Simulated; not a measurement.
**TiCl+ (quintet): PBE, BLYP, r2SCAN, B97M-V, PBE0, B3LYP, wB97M-V, B2PLYP over vertical gaps between states, def2-QZVPP**

Aim: run TiCl+ (quintet) with these functionals over vertical gaps between states, and hold them against the top wave-function level at the same points.

The runs use an electronic-structure code, Gaussian basis; def2-QZVPP, all electrons in the functionals, frozen cores in the correlation of double hybrids and RPA.

The runs, in order: PBE, BLYP, r2SCAN, B97M-V, PBE0, B3LYP, wB97M-V, B2PLYP, at charge 1, quintet; charge 1, triplet; charge 1, septet.

### Step 1. The system

The geometry is a PBE0/def2-TZVP stationary point (not a proven minimum).

2 atoms, charge 1, spin multiplicity 5.

Atoms are counted from 1 here; the program's logs count them from 0.

Bond lengths: Ti1–Cl2 2.611 Å.

No dispersion term is added; B97M-V, wB97M-V hold VV10 nonlocal correlation. B3LYP takes the VWN-RPA correlation.

The geometry shown and the zero of energy belong to the point charge 1, quintet. The yardstick, UCCSD(T), and other wave-function levels (R restricted, U unrestricted, valence and pair active spaces) come from earlier runs.

### Step 2. PBE, charge 1, quintet

Input file in.yaml:

```yaml
crystal:
  periodic: [false, false, false]
  atoms:
    - {symbol: Ti, position_ang: [0.000000, 0.000000, 0.000000]}
    - {symbol: Cl, position_ang: [0.000000, 0.000000, 2.611200]}
basis:
  gaussian: {orbitals: "def2-QZVPP.json"}
total_charge: 1
magnetization: {spin_polarized: true, initial_magnetization: 4}
hamiltonian: {xc: {name: PBE}}
output: {orbitals: {seedname: orbitals}}
```

Launch:

```sh
$ dft run in.yaml --threads 2 --pin off --events-out ev --progress --plain --max-ram 24576MiB --backend cuda --devices 0, --max-vram 18GiB
```

Output:

```text
Functional definition: PBE
  name "PBE"
  cite "Perdew, Burke & Ernzerhof, Phys. Rev. Lett. 77, 3865 (1996) doi:10.1103/PhysRevLett.77.3865"
  parent pbe
  parameter kappa = 0.804
  parameter beta = 0.06672455060314922
  exchange = pbe_x(kappa = kappa, mu = beta*pi^2/3)
  correlation = pbe_c(beta = beta)
798 factors; their error is unknown
mean field evaluation 1: about -35608.4702 eV, gradient 4.5e1 eV
mean field evaluation 2: about -35575.5358 eV, gradient 8.0e1 eV
mean field evaluation 4: about -35616.2827 eV, gradient 7.8e0 eV
mean field evaluation 8: about -35616.7688 eV, gradient 2.5e0 eV
mean field evaluation 16: about -35616.7957 eV, gradient 1.5e-3 eV
mean field evaluation 32: about -35616.8853 eV, gradient 1.4e0 eV
mean field evaluation 64: about -35616.3641 eV, gradient 5.6e0 eV
mean field evaluation 96: about -35616.7295 eV, gradient 1.1e-1 eV
mean field evaluation 128: about -35616.8748 eV, gradient 6.5e-6 eV
mean field evaluation 160: about -35616.5582 eV, gradient 5.2e-3 eV
mean field evaluation 192: about -35616.8512 eV, gradient 3.8e-1 eV
mean field evaluation 224: about -35616.8565 eV, gradient 1.6e0 eV
mean field evaluation 256: about -35616.8538 eV, gradient 1.3e0 eV
mean field evaluation 288: about -35616.8943 eV, gradient 3.0e-1 eV
mean field evaluation 320: about -35616.8866 eV, gradient 3.0e-1 eV
mean field evaluation 352: about -35615.0023 eV, gradient 1.3e1 eV
mean field evaluation 384: about -35616.1272 eV, gradient 3.4e0 eV
mean field evaluation 416: about -35616.8885 eV, gradient 2.4e-1 eV
mean field -35616.89537660 eV, -1308.8967630912 hartree, gradient 3.5e-6 eV, S^2 6.004200; 31 other end points of the search recorded, 0 dependent functions left out
reference -35616.89542411 eV, -1308.8967648373 hartree; 21, 17 occupied and 142, 146 virtual orbitals, 798 factors
Total energy: -35616.89542411 eV, -1308.8967648373 hartree
```

It took 45 s on 1 × H100 (card shared with other runs) with 2 threads of AMD EPYC 7R13, shared host; peak host memory 0.83 GiB.

From the report: ⟨S²⟩ of the determinant 6.004 (pure quintet: 6.00).

### Step 3. PBE, charge 1, triplet

in.yaml, as its differences from that of step 2:

```diff
@@ -8,3 +8,3 @@
 total_charge: 1
-magnetization: {spin_polarized: true, initial_magnetization: 4}
+magnetization: {spin_polarized: true, initial_magnetization: 2}
 hamiltonian: {xc: {name: PBE}}
```

Same command.

Output (excerpt; [...] marks lines left out):

```text
Functional definition: PBE
  name "PBE"
  cite "Perdew, Burke & Ernzerhof, Phys. Rev. Lett. 77, 3865 (1996) doi:10.1103/PhysRevLett.77.3865"
  parent pbe
[...]
798 factors; their error is unknown
[...]
mean field -35619.47227699 eV, -1308.9914624340 hartree, gradient 5.9e-6 eV, S^2 2.033063; 14 other end points of the search recorded, 0 dependent functions left out
reference -35619.47231732 eV, -1308.9914639159 hartree; 20, 18 occupied and 143, 145 virtual orbitals, 798 factors
Total energy: -35619.47231732 eV, -1308.9914639159 hartree
```

Wall time 25 s (1 × H100 (card shared with other runs) with 2 threads of AMD EPYC 7R13, shared host); peak host memory 0.84 GiB.

From the report: ⟨S²⟩ of the determinant 2.033 (pure triplet: 2.00).

From charge 1, quintet: -2.577 eV.

### Step 4. PBE, charge 1, septet

in.yaml, as its differences from that of step 3:

```diff
@@ -8,3 +8,3 @@
 total_charge: 1
-magnetization: {spin_polarized: true, initial_magnetization: 2}
+magnetization: {spin_polarized: true, initial_magnetization: 6}
 hamiltonian: {xc: {name: PBE}}
```

The command is unchanged.

Output (excerpt; [...] marks lines left out):

```text
Functional definition: PBE
  name "PBE"
  cite "Perdew, Burke & Ernzerhof, Phys. Rev. Lett. 77, 3865 (1996) doi:10.1103/PhysRevLett.77.3865"
  parent pbe
[...]
798 factors; their error is unknown
[...]
mean field -35609.45222359 eV, -1308.6232322632 hartree, gradient 6.1e-6 eV, S^2 12.003722; 6 other end points of the search recorded, 0 dependent functions left out
reference -35609.45227488 eV, -1308.6232341481 hartree; 22, 16 occupied and 141, 147 virtual orbitals, 798 factors
Total energy: -35609.45227488 eV, -1308.6232341481 hartree
```

Run time: 10 s. Hardware: 1 × H100 (card shared with other runs) with 2 threads of AMD EPYC 7R13, shared host; peak host memory 0.84 GiB.

From the report: ⟨S²⟩ of the determinant 12.004 (pure septet: 12.00).

From charge 1, quintet: +7.443 eV.

### Step 5. BLYP, charge 1, quintet

in.yaml, as its differences from that of step 4:

```diff
@@ -8,4 +8,3 @@
 total_charge: 1
-magnetization: {spin_polarized: true, initial_magnetization: 6}
-hamiltonian: {xc: {name: PBE}}
-output: {orbitals: {seedname: orbitals}}
+magnetization: {spin_polarized: true, initial_magnetization: 4}
+hamiltonian: {xc: {name: BLYP}}
```

Same command.

Output (excerpt; [...] marks lines left out):

```text
Functional definition: BLYP
  name "BLYP"
  cite "Becke, Phys. Rev. A 38, 3098 (1988) doi:10.1103/PhysRevA.38.3098"
  cite "Lee, Yang & Parr, Phys. Rev. B 37, 785 (1988) doi:10.1103/PhysRevB.37.785"
[...]
798 factors; their error is unknown
[...]
mean field -35629.07022458 eV, -1309.3441805021 hartree, gradient 6.2e-6 eV, S^2 6.003331; 6 other end points of the search recorded, 0 dependent functions left out
reference -35629.07050488 eV, -1309.3441908030 hartree; 21, 17 occupied and 142, 146 virtual orbitals, 798 factors
Total energy: -35629.07050488 eV, -1309.3441908030 hartree
```

It took 13 s on 1 × H100 (card shared with other runs) with 2 threads of AMD EPYC 7R13, shared host; peak host memory 0.81 GiB.

From the report: ⟨S²⟩ of the determinant 6.003 (pure quintet: 6.00).

### Step 6. BLYP, charge 1, triplet

in.yaml, as its differences from that of step 5:

```diff
@@ -8,3 +8,3 @@
 total_charge: 1
-magnetization: {spin_polarized: true, initial_magnetization: 4}
+magnetization: {spin_polarized: true, initial_magnetization: 2}
 hamiltonian: {xc: {name: BLYP}}
```

The command is unchanged.

Output (excerpt; [...] marks lines left out):

```text
Functional definition: BLYP
  name "BLYP"
  cite "Becke, Phys. Rev. A 38, 3098 (1988) doi:10.1103/PhysRevA.38.3098"
  cite "Lee, Yang & Parr, Phys. Rev. B 37, 785 (1988) doi:10.1103/PhysRevB.37.785"
[...]
798 factors; their error is unknown
[...]
mean field -35631.65204444 eV, -1309.4390606321 hartree, gradient 2.5e-6 eV, S^2 2.021503; 5 other end points of the search recorded, 0 dependent functions left out
reference -35631.65232225 eV, -1309.4390708414 hartree; 20, 18 occupied and 143, 145 virtual orbitals, 798 factors
Total energy: -35631.65232225 eV, -1309.4390708414 hartree
```

It took 24 s on 1 × H100 (card shared with other runs) with 2 threads of AMD EPYC 7R13, shared host; peak host memory 0.81 GiB.

From the report: ⟨S²⟩ of the determinant 2.022 (pure triplet: 2.00).

From charge 1, quintet: -2.582 eV.

### Step 7. BLYP, charge 1, septet

in.yaml, as its differences from that of step 6:

```diff
@@ -8,3 +8,3 @@
 total_charge: 1
-magnetization: {spin_polarized: true, initial_magnetization: 2}
+magnetization: {spin_polarized: true, initial_magnetization: 6}
 hamiltonian: {xc: {name: BLYP}}
```

Same command.

Output (excerpt; [...] marks lines left out):

```text
Functional definition: BLYP
  name "BLYP"
  cite "Becke, Phys. Rev. A 38, 3098 (1988) doi:10.1103/PhysRevA.38.3098"
  cite "Lee, Yang & Parr, Phys. Rev. B 37, 785 (1988) doi:10.1103/PhysRevB.37.785"
[...]
798 factors; their error is unknown
[...]
mean field -35621.46278076 eV, -1309.0646120984 hartree, gradient 4.4e-6 eV, S^2 12.003036; 9 other end points of the search recorded, 0 dependent functions left out
reference -35621.46306307 eV, -1309.0646224730 hartree; 22, 16 occupied and 141, 147 virtual orbitals, 798 factors
Total energy: -35621.46306307 eV, -1309.0646224730 hartree
```

Wall time 12 s (1 × H100 (card shared with other runs) with 2 threads of AMD EPYC 7R13, shared host); peak host memory 0.82 GiB.

From the report: ⟨S²⟩ of the determinant 12.003 (pure septet: 12.00).

From charge 1, quintet: +7.607 eV.

### Step 8. r2SCAN, charge 1, quintet

in.yaml, as its differences from that of step 7:

```diff
@@ -8,3 +8,3 @@
 total_charge: 1
-magnetization: {spin_polarized: true, initial_magnetization: 6}
-hamiltonian: {xc: {name: BLYP}}
+magnetization: {spin_polarized: true, initial_magnetization: 4}
+hamiltonian: {xc: {name: r2SCAN}}
```

Launched as before.

Output (excerpt; [...] marks lines left out):

```text
Functional definition: r2SCAN
  name "r2SCAN"
  cite "Furness, Kaplan, Ning, Perdew & Sun, J. Phys. Chem. Lett. 11, 8208 (2020) doi:10.1021/acs.jpclett.0c02405"
  cite "Furness, Kaplan, Ning, Perdew & Sun, J. Phys. Chem. Lett. 11, 9248 (2020) doi:10.1021/acs.jpclett.0c03077"
  parent r2scan
[...]
798 factors; their error is unknown
[...]
mean field -35626.71384884 eV, -1309.2575852908 hartree, gradient 2.0e-6 eV, S^2 6.008514; 30 other end points of the search recorded, 0 dependent functions left out
reference -35626.71386695 eV, -1309.2575859563 hartree; 21, 17 occupied and 142, 146 virtual orbitals, 798 factors
Total energy: -35626.71386695 eV, -1309.2575859563 hartree
```

It took 33 s on 1 × H100 (card shared with other runs) with 2 threads of AMD EPYC 7R13, shared host; peak host memory 0.86 GiB.

From the report: ⟨S²⟩ of the determinant 6.009 (pure quintet: 6.00).

### Step 9. r2SCAN, charge 1, triplet

in.yaml, as its differences from that of step 8:

```diff
@@ -8,3 +8,3 @@
 total_charge: 1
-magnetization: {spin_polarized: true, initial_magnetization: 4}
+magnetization: {spin_polarized: true, initial_magnetization: 2}
 hamiltonian: {xc: {name: r2SCAN}}
```

Same command.

Output (excerpt; [...] marks lines left out):

```text
Functional definition: r2SCAN
  name "r2SCAN"
  cite "Furness, Kaplan, Ning, Perdew & Sun, J. Phys. Chem. Lett. 11, 8208 (2020) doi:10.1021/acs.jpclett.0c02405"
  cite "Furness, Kaplan, Ning, Perdew & Sun, J. Phys. Chem. Lett. 11, 9248 (2020) doi:10.1021/acs.jpclett.0c03077"
  parent r2scan
[...]
798 factors; their error is unknown
[...]
mean field -35629.09859306 eV, -1309.3452230245 hartree, gradient 2.6e-6 eV, S^2 2.030558; 6 other end points of the search recorded, 0 dependent functions left out
reference -35629.09860780 eV, -1309.3452235662 hartree; 20, 18 occupied and 143, 145 virtual orbitals, 798 factors
Total energy: -35629.09860780 eV, -1309.3452235662 hartree
```

Wall time 35 s (1 × H100 (card shared with other runs) with 2 threads of AMD EPYC 7R13, shared host); peak host memory 0.85 GiB.

From the report: ⟨S²⟩ of the determinant 2.031 (pure triplet: 2.00).

From charge 1, quintet: -2.385 eV.

### Step 10. r2SCAN, charge 1, septet

in.yaml, as its differences from that of step 9:

```diff
@@ -8,3 +8,3 @@
 total_charge: 1
-magnetization: {spin_polarized: true, initial_magnetization: 2}
+magnetization: {spin_polarized: true, initial_magnetization: 6}
 hamiltonian: {xc: {name: r2SCAN}}
```

Same command.

Output (excerpt; [...] marks lines left out):

```text
Functional definition: r2SCAN
  name "r2SCAN"
  cite "Furness, Kaplan, Ning, Perdew & Sun, J. Phys. Chem. Lett. 11, 8208 (2020) doi:10.1021/acs.jpclett.0c02405"
  cite "Furness, Kaplan, Ning, Perdew & Sun, J. Phys. Chem. Lett. 11, 9248 (2020) doi:10.1021/acs.jpclett.0c03077"
  parent r2scan
[...]
798 factors; their error is unknown
[...]
mean field -35619.12544215 eV, -1308.9787164887 hartree, gradient 4.1e-6 eV, S^2 12.007627; 9 other end points of the search recorded, 0 dependent functions left out
reference -35619.12546243 eV, -1308.9787172338 hartree; 22, 16 occupied and 141, 147 virtual orbitals, 798 factors
Total energy: -35619.12546243 eV, -1308.9787172338 hartree
```

It took 11 s on 1 × H100 (card shared with other runs) with 2 threads of AMD EPYC 7R13, shared host; peak host memory 0.84 GiB.

From the report: ⟨S²⟩ of the determinant 12.008 (pure septet: 12.00).

From charge 1, quintet: +7.588 eV.

### Step 11. B97M-V, charge 1, quintet

in.yaml, as its differences from that of step 10:

```diff
@@ -8,3 +8,3 @@
 total_charge: 1
-magnetization: {spin_polarized: true, initial_magnetization: 6}
-hamiltonian: {xc: {name: r2SCAN}}
+magnetization: {spin_polarized: true, initial_magnetization: 4}
+hamiltonian: {xc: {name: B97M-V}}
```

Same command.

Output (excerpt; [...] marks lines left out):

```text
Functional definition: B97M-V
  name "B97M-V"
  cite "Mardirossian & Head-Gordon, J. Chem. Phys. 142, 074111 (2015) doi:10.1063/1.4907719"
  cite "Becke, J. Chem. Phys. 107, 8554 (1997) doi:10.1063/1.475007"
  cite "Vydrov & Van Voorhis, J. Chem. Phys. 133, 244103 (2010) doi:10.1063/1.3521275"
  # Of w^i u^j: cxij and so on, Table III.
[...]
  gx(w, u) = cx00 + cx01*u + cx02*u^2 + (cx10 + cx11*u)*w
  gss(w, u) = css00 + css02*u^2 + css10*w + (css32*w^3 + css42*w^4)*u^2
  gos(w, u) = cos00 + cos01*u + cos03*u^3 + cos10*w + cos32*w^3*u^2
[...]
      + integral(e_c_pw_mod_opposite_spin*gos(b97_w_opposite, b97_u_opposite)) + vv10(b, c)
798 factors; their error is unknown
[...]
mean field -35619.23591220 eV, -1308.9827761880 hartree, gradient 8.4e-6 eV, S^2 6.006031; 6 other end points of the search recorded, 0 dependent functions left out
reference -35619.23597634 eV, -1308.9827785451 hartree; 21, 17 occupied and 142, 146 virtual orbitals, 798 factors
Total energy: -35619.23597634 eV, -1308.9827785451 hartree
```

Run time: 30 s. Hardware: 1 × H100 (card shared with other runs) with 2 threads of AMD EPYC 7R13, shared host; peak host memory 0.93 GiB.

From the report: ⟨S²⟩ of the determinant 6.006 (pure quintet: 6.00).

### Step 12. B97M-V, charge 1, triplet

in.yaml, as its differences from that of step 11:

```diff
@@ -8,3 +8,3 @@
 total_charge: 1
-magnetization: {spin_polarized: true, initial_magnetization: 4}
+magnetization: {spin_polarized: true, initial_magnetization: 2}
 hamiltonian: {xc: {name: B97M-V}}
```

Launched as before.

Output (excerpt; [...] marks lines left out):

```text
Functional definition: B97M-V
  name "B97M-V"
  cite "Mardirossian & Head-Gordon, J. Chem. Phys. 142, 074111 (2015) doi:10.1063/1.4907719"
  cite "Becke, J. Chem. Phys. 107, 8554 (1997) doi:10.1063/1.475007"
  cite "Vydrov & Van Voorhis, J. Chem. Phys. 133, 244103 (2010) doi:10.1063/1.3521275"
  # Of w^i u^j: cxij and so on, Table III.
[...]
  gx(w, u) = cx00 + cx01*u + cx02*u^2 + (cx10 + cx11*u)*w
  gss(w, u) = css00 + css02*u^2 + css10*w + (css32*w^3 + css42*w^4)*u^2
  gos(w, u) = cos00 + cos01*u + cos03*u^3 + cos10*w + cos32*w^3*u^2
[...]
      + integral(e_c_pw_mod_opposite_spin*gos(b97_w_opposite, b97_u_opposite)) + vv10(b, c)
798 factors; their error is unknown
[...]
mean field -35621.70640900 eV, -1309.0735652710 hartree, gradient 3.6e-6 eV, S^2 2.029287; 7 other end points of the search recorded, 0 dependent functions left out
reference -35621.70646458 eV, -1309.0735673133 hartree; 20, 18 occupied and 143, 145 virtual orbitals, 798 factors
Total energy: -35621.70646458 eV, -1309.0735673133 hartree
```

It took 39 s on 1 × H100 (card shared with other runs) with 2 threads of AMD EPYC 7R13, shared host; peak host memory 0.93 GiB.

From the report: ⟨S²⟩ of the determinant 2.029 (pure triplet: 2.00).

From charge 1, quintet: -2.470 eV.

### Step 13. B97M-V, charge 1, septet

in.yaml, as its differences from that of step 12:

```diff
@@ -8,3 +8,3 @@
 total_charge: 1
-magnetization: {spin_polarized: true, initial_magnetization: 2}
+magnetization: {spin_polarized: true, initial_magnetization: 6}
 hamiltonian: {xc: {name: B97M-V}}
```

The command is unchanged.

Output (excerpt; [...] marks lines left out):

```text
Functional definition: B97M-V
  name "B97M-V"
  cite "Mardirossian & Head-Gordon, J. Chem. Phys. 142, 074111 (2015) doi:10.1063/1.4907719"
  cite "Becke, J. Chem. Phys. 107, 8554 (1997) doi:10.1063/1.475007"
  cite "Vydrov & Van Voorhis, J. Chem. Phys. 133, 244103 (2010) doi:10.1063/1.3521275"
  # Of w^i u^j: cxij and so on, Table III.
[...]
  gx(w, u) = cx00 + cx01*u + cx02*u^2 + (cx10 + cx11*u)*w
  gss(w, u) = css00 + css02*u^2 + css10*w + (css32*w^3 + css42*w^4)*u^2
  gos(w, u) = cos00 + cos01*u + cos03*u^3 + cos10*w + cos32*w^3*u^2
[...]
      + integral(e_c_pw_mod_opposite_spin*gos(b97_w_opposite, b97_u_opposite)) + vv10(b, c)
798 factors; their error is unknown
[...]
mean field -35611.50897454 eV, -1308.6988164667 hartree, gradient 3.7e-6 eV, S^2 12.005478; 12 other end points of the search recorded, 0 dependent functions left out
reference -35611.50904749 eV, -1308.6988191475 hartree; 22, 16 occupied and 141, 147 virtual orbitals, 798 factors
Total energy: -35611.50904749 eV, -1308.6988191475 hartree
```

Run time: 14 s. Hardware: 1 × H100 (card shared with other runs) with 2 threads of AMD EPYC 7R13, shared host; peak host memory 0.93 GiB.

From the report: ⟨S²⟩ of the determinant 12.005 (pure septet: 12.00).

From charge 1, quintet: +7.727 eV.

### Step 14. PBE0, charge 1, quintet

in.yaml, as its differences from that of step 13:

```diff
@@ -8,3 +8,4 @@
 total_charge: 1
-magnetization: {spin_polarized: true, initial_magnetization: 6}
-hamiltonian: {xc: {name: B97M-V}}
+magnetization: {spin_polarized: true, initial_magnetization: 4}
+hamiltonian: {xc: {name: PBE0}}
+output: {orbitals: {seedname: orbitals}}
```

The command is unchanged.

Output (excerpt; [...] marks lines left out):

```text
Functional definition: PBE0
  name "PBE0"
  cite "Adamo & Barone, J. Chem. Phys. 110, 6158 (1999) doi:10.1063/1.478522"
  cite "Perdew, Burke & Ernzerhof, Phys. Rev. Lett. 77, 3865 (1996) doi:10.1103/PhysRevLett.77.3865"
  parent pbe
[...]
913 factors; their error is unknown
[...]
mean field -35618.84867398 eV, -1308.9685454461 hartree, gradient 6.8e-6 eV, S^2 6.005626; 8 other end points of the search recorded, 0 dependent functions left out
reference -35618.84870898 eV, -1308.9685467323 hartree; 21, 17 occupied and 142, 146 virtual orbitals, 913 factors
Total energy: -35618.84870898 eV, -1308.9685467323 hartree
```

It took 19 s on 1 × H100 (card shared with other runs) with 2 threads of AMD EPYC 7R13, shared host; peak host memory 0.8 GiB.

From the report: ⟨S²⟩ of the determinant 6.006 (pure quintet: 6.00).

### Step 15. PBE0, charge 1, triplet

in.yaml, as its differences from that of step 14:

```diff
@@ -8,3 +8,3 @@
 total_charge: 1
-magnetization: {spin_polarized: true, initial_magnetization: 4}
+magnetization: {spin_polarized: true, initial_magnetization: 2}
 hamiltonian: {xc: {name: PBE0}}
```

Launched as before.

Output (excerpt; [...] marks lines left out):

```text
Functional definition: PBE0
  name "PBE0"
  cite "Adamo & Barone, J. Chem. Phys. 110, 6158 (1999) doi:10.1063/1.478522"
  cite "Perdew, Burke & Ernzerhof, Phys. Rev. Lett. 77, 3865 (1996) doi:10.1103/PhysRevLett.77.3865"
  parent pbe
[...]
913 factors; their error is unknown
[...]
mean field -35621.23181218 eV, -1309.0561241594 hartree, gradient 4.2e-6 eV, S^2 2.014761; 9 other end points of the search recorded, 0 dependent functions left out
reference -35621.23184131 eV, -1309.0561252301 hartree; 20, 18 occupied and 143, 145 virtual orbitals, 913 factors
Total energy: -35621.23184131 eV, -1309.0561252301 hartree
```

Run time: 7 s. Hardware: 1 × H100 (card shared with other runs) with 2 threads of AMD EPYC 7R13, shared host; peak host memory 0.81 GiB.

From the report: ⟨S²⟩ of the determinant 2.015 (pure triplet: 2.00).

From charge 1, quintet: -2.383 eV.

### Step 16. PBE0, charge 1, septet

in.yaml, as its differences from that of step 15:

```diff
@@ -8,3 +8,3 @@
 total_charge: 1
-magnetization: {spin_polarized: true, initial_magnetization: 2}
+magnetization: {spin_polarized: true, initial_magnetization: 6}
 hamiltonian: {xc: {name: PBE0}}
```

Launched as before.

Output:

```text
Functional definition: PBE0
  name "PBE0"
  cite "Adamo & Barone, J. Chem. Phys. 110, 6158 (1999) doi:10.1063/1.478522"
  cite "Perdew, Burke & Ernzerhof, Phys. Rev. Lett. 77, 3865 (1996) doi:10.1103/PhysRevLett.77.3865"
  parent pbe
  parameter a = 0.25
  parameter kappa = 0.804
  parameter beta = 0.06672455060314922
  exchange = (1 - a)*pbe_x(kappa = kappa, mu = beta*pi^2/3) + a*exact_x
  correlation = pbe_c(beta = beta)
913 factors; their error is unknown
mean field evaluation 1: about -35594.5174 eV, gradient 6.2e1 eV
mean field evaluation 2: about -35529.5056 eV, gradient 1.1e2 eV
mean field evaluation 4: about -35609.2171 eV, gradient 1.9e1 eV
mean field evaluation 8: about -35611.1505 eV, gradient 2.5e-1 eV
mean field evaluation 16: about -35611.2092 eV, gradient 4.4e-4 eV
mean field evaluation 32: about -35610.9676 eV, gradient 4.6e0 eV
mean field -35611.20918983 eV, -1308.6877995816 hartree, gradient 7.7e-6 eV, S^2 12.005204; 2 other end points of the search recorded, 0 dependent functions left out
reference -35611.20922836 eV, -1308.6878009975 hartree; 22, 16 occupied and 141, 147 virtual orbitals, 913 factors
Total energy: -35611.20922836 eV, -1308.6878009975 hartree
```

Run time: 3.1 s. Hardware: 1 × H100 (card shared with other runs) with 2 threads of AMD EPYC 7R13, shared host; peak host memory 0.83 GiB.

From the report: ⟨S²⟩ of the determinant 12.005 (pure septet: 12.00).

From charge 1, quintet: +7.639 eV.

(Part 1 of 2 ends here.)
